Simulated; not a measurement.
# CdHgO2: the cost of one run

Computed with an electronic-structure code (DFT PBE, scalar-relativistic, plane waves, PAW, unless a step's input says otherwise).

### 1 The starting structure

The structure is tetragonal, space group P-4m2 (No. 115). The conventional cell has a = 4.364 Å, b = 4.364 Å, c = 6.159 Å, α = 90.00°, β = 90.00°, γ = 90.00°. Cd (site symmetry -4m2) is surrounded by 4 Se at 2.66 Å. Hg (site symmetry -4m2) has 4 Se at 2.68 Å as nearest neighbours. Around Se (site symmetry 2mm) lie 2 Cd at 2.66 Å and 2 Hg at 2.68 Å.

As a file:

```
CELL_PARAMETERS angstrom
4.36423 0.00000 0.00000
0.00000 4.36423 0.00000
0.00000 0.00000 6.15924
ATOMIC_POSITIONS crystal
Cd 0.50000 0.50000 0.50000
Hg 0.00000 0.00000 0.00000
Se 0.00000 0.50000 0.25301
Se 0.50000 0.00000 0.74699
```

The structure comes from the Materials Project (structure only).

### 2 One element swapped, cell strained: Se → O, first probe

What differs from the listed cell: O takes all sites of Se, and lengths are scaled by 0.874 as a first guess of the size; strain xx, yy, zz, yz, xz, xy = +1.6, +1.6, -1.4, +0.0, +0.0, +0.0 %; atoms moved by 0.25 Å root mean square, at most 0.35 Å.

input.yaml

```yaml
crystal:
  lattice:
    - [3.8764170492, 0.0, 0.0]
    - [0.0, 3.8764170492, 0.0]
    - [0.0, 0.0, 5.3092242314]
  atoms:
    - { symbol: Cd, position: [0.5, 0.5, 0.5] }
    - { symbol: Hg, position: [0.0, 0.0, 0.0] }
    - { symbol: O, position: [0.0, 0.5, 0.3104107341] }
    - { symbol: O, position: [0.5, 0.0, 0.6895892659] }
basis:
  ecutwfc: 420
kpoints:
  mp_grid: { grid: [6, 6, 4] }
hamiltonian:
  xc: pbe
scf:
  occupations: { method: gaussian, width: 0.1 }
output:
  forces: true
  stress: true
  eigenvalues: true
```

On the command line:

```sh
$ dft run input.yaml --threads 1 --pin off --max-ram 1331MiB --backend cpu --events-out ev --progress --plain --runs-dir out
```

What time and memory should one allow on 1 thread of an x86-64 CPU, shared host?

About 5.9 s, with a peak of 0.45 GiB.
